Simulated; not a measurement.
# CdHg2Se3: a trial structure relaxed, part 4 of 4

The task: take a trial cell of CdHg2Se3 to zero force and stress.

DFT PBE, scalar-relativistic, plane waves, PAW. Earlier steps stand in the parts before.

## Step 5: A further run, with the input changed

input.yaml reads:

```yaml
crystal:
  lattice:
    - [3.6762605133, -2.3664495317, 0.005341342]
    - [3.6762605133, 2.3664495317, 0.005341342]
    - [-1.0006204125, 0.0, 10.0137647884]
  atoms:
    - { symbol: Cd, position: [0.3626763814, 0.6373236186, 0.0] }
    - { symbol: Hg, position: [0.9961470491, 0.2820260877, 0.6706306755] }
    - { symbol: Hg, position: [0.7179739123, 0.0038529509, 0.3293693245] }
    - { symbol: Se, position: [0.5110198277, 0.4889801723, 0.5] }
    - { symbol: Se, position: [0.9466299123, 0.5344470828, 0.1540751894] }
    - { symbol: Se, position: [0.4655529172, 0.0533700877, 0.8459248106] }
basis:
  ecutwfc: 420
kpoints:
  mp_grid: { grid: [8, 8, 4] }
hamiltonian:
  xc: pbe
scf:
  occupations: { method: gaussian, width: 0.02 }
  max_iter: 2
output:
  forces: true
  eigenvalues: true
  stress: true
```

Command:

```sh
$ dft run input.yaml --threads 1 --pin off --max-ram 2560MiB --backend cpu --events-out ev --progress --plain --runs-dir out
```

Standard output:

```text
Warning: RAYON_NUM_THREADS=1 ignored (pool sized by the plan → 1); use --threads N
Engine: dft, x86_64-unknown-linux-gnu
Pseudopotentials: kind: paw
Pseudopotential: Cd, paw, valence charge 20, recommended cutoff 420 eV (normal), Cd.paw
Pseudopotential: Hg, paw, valence charge 20, recommended cutoff 420 eV (normal), Hg.paw
Pseudopotential: Se, paw, valence charge 16, recommended cutoff 420 eV (normal), Se.paw
Functional definition: PBE
  parameter kappa = 0.804
  parameter beta = 0.06672455060314922
  exchange = pbe_x(kappa = kappa, mu = beta*pi^2/3)
  correlation = pbe_c(beta = beta)
Crystal: 6 atoms, lattice volume = 174.258 Å³
Basis set: ecut = 420 eV, 3403 PW (Γ), exchange–correlation on 60×60×144 points (8 copies of the dense FFT grid, shifted against one another)
Bands: 65, of which v1, the nominal top of the filled ones, is band 54 counted from 1 (53 counted from 0)
Symmetry: 2 space group operations
Space group: C2 (ITA 5), of the structure as read, at distance tolerance 5.6e-5 Å
k-points: 78 of 256 (time reversal used)
Non-local potential: Cd, projectors of the file, l = 0: 3, l = 1: 2, l = 2: 2, l = 3: 1
Non-local potential: Hg, projectors of the file, l = 0: 3, l = 1: 2, l = 2: 2, l = 3: 1
Non-local potential: Se, projectors of the file, l = 0: 2, l = 1: 2, l = 2: 3, l = 3: 1
PAW form: soft (Blöchl's): semilocal exchange-correlation on the pseudo side does not see the compensation charge
PAW one-centre angular grid: Cd, 590 points (default); XC on 64 Gauss nodes
PAW one-centre angular grid: Hg, 590 points (default); XC on 64 Gauss nodes
PAW one-centre angular grid: Se, 590 points (default); XC on 64 Gauss nodes
Initial density: superposition of atomic densities (neutral atoms: chi_scale 0, normalization atom), corrected by the library's trained network
Initial wavefunctions: pseudopotential atomic-orbital guess
Functional: x = pbe(κ = 0.804, μ = 0.2195149727645171), c = pbe(β = 0.06672455060314922)
SCF iter   1: F=—  HF=-52290.440345 eV  |F-HF|=—  |Δ(HF+E_count)|=         —  Δρ=1.58e-3  dr2=1.40e-2  ethr=1.77e-3  ⟨swp⟩=5.9  Hψ=46579  notcnv=0
preconditioner: auto → Resta (q_TF=auto, 2.519 Å⁻¹)  ε∞=4.6  [insulator: Δε(μ)=1.018 eV  Ē_g=10.940 eV  σ=0.020 eV  W_gap=1.00  n_scr=44 (ndim 8)  ℏωp=20.7 eV  f_vac=0.117  D(μ)=0.00/eV (n_scr^D=0)  ε∞_Penn≈4.6]
SCF iter   2: F=—  HF=-52290.438557 eV  |F-HF|=—  |Δ(HF+E_count)|=   1.79e-3  Δρ=7.17e-4  dr2=1.10e-3  ethr=1.30e-5  ⟨swp⟩=5.4  Hψ=25726  notcnv=0
Error: did not converge after 2 iterations: dr2 = 1.10e-3 (threshold 1.00e-7), under the density mixer `msr1`, which `scf.mixing.algorithm: auto` chose by the deck's other keys (type `scf.mixing.algorithm: msr1` to keep it); raise `scf.max_iter`, which need not help a stalled SCF, or adjust the mixing (`scf.mixing`) or, under a smearing, its width (`scf.occupations.width`, in either direction: another width is another result); this SCF holds its density and magnetisation to the symmetry operations that it keeps, and cannot end on a state that breaks one of them: if the state sought breaks one, re-run with `crystal.symmetry.detect: false`, without `crystal.symmetry.time_reversal: true`, on a non-collinear deck whose state breaks time reversal, with `crystal.symmetry.time_reversal: false` beside it (there exact exchange or a DFT+U term alone can polarise the run; a magnetic state wants starting moments), where the deck allows it (that run may end on another state, and need not converge either); this run sums exchange and correlation on more points than the dense box has (`basis.xc_grid`), where a deck that converges on the dense box may not converge: try another level (where the key is left out runs that use forces, runs that use the stress, dielectric runs by a finite field, finite-displacement phonons, runs of phonons.displacement_patterns under a GGA or a meta-GGA, phonons by method: dfpt, dielectric runs by the response, runs on support functions, runs on PAW files under a meta-GGA or a hybrid on one, runs at kind: all_electron or under a hybrid on a GGA, runs under a text's formulas of a gradient, and runs on PAW files that evaluate rPW86 or Becke's exchange or LYP's correlation can take a finer level, which can go by the root key accuracy; a number is taken as typed), or, where it is served, `1`, the dense box, on which forces and the stress change with where the atoms sit on the grid; a lower level also moves a field's Born charges, by the response (dielectric, § Limitations, in the input reference) or by a finite field; under a meta-GGA, try another mixer (`scf.mixing.algorithm: anderson` or `broyden`); mind that the stability of the state on which such a run converges can go unchecked at the default of `scf.lower_state_search`; see `basis.xc_grid`, Limitations — the other mixer that `auto` picks from is left to try (`scf.mixing.algorithm: broyden`); it can need more iterations, either can converge an SCF that the other leaves open, and the two can end on different states; the input reference at `scf.mixing.algorithm` says more, and from which start to try it
```

Wall time 30 s (1 thread of Intel Xeon 6975P-C (Granite Rapids), shared host); peak memory 0.8 GiB.

Residual by cycle in both runs. The quantity is the density residual dr2, in eV.

| cycle | this run | step 4 |
| --- | --- | --- |
| 1 | 0.014 | 0.0143 |
| 2 | 0.0011 | 0.00109 |
| 3 | - | 2.7e-4 |
| 4 | - | 3.1e-5 |
| 5 | - | 3.7e-6 |
| 6 | - | 2.7e-7 |
| 7 | - | 2.3e-8 |

## Step 6: Reading the log

No self-consistency after 2 cycles. The density residual dr2 fell from 0.014 to 0.0011 eV (threshold 1.0e-7) and was still falling. Nothing that it prints is a result.

The suspect setting: scf.max_iter is 2. The limit on iterations ended the loop before it was done.

The cure: delete scf.max_iter (the default then holds).

## Step 7: Outcome

This closing draws on all 4 parts. Changes of volume or cell count from the first structure of part 1.

| quantity | value |
| --- | --- |
| symmetry at the end (tolerance 0.02 Å) | space group C2 (No. 5) |
| conventional cell | a = 7.353 Å, b = 4.733 Å, c = 10.064 Å, α = 90.00°, β = 95.62°, γ = 90.00° |
| volume | 29.04 Å³/atom |
| energy over the elements | -0.31 eV/atom |
| gap on the mesh | 0.96 eV |

The space group C2 (No. 5) is kept, and the volume per atom grows by 7.0 % from the first guess. A negative formation energy is needed for stability but isn't enough; other structures and compounds were not set against it here. No finished test with a distortion of lower symmetry is shown, so the end may be a saddle point. Spin-orbit coupling is left out, which matters for the bands of Hg.
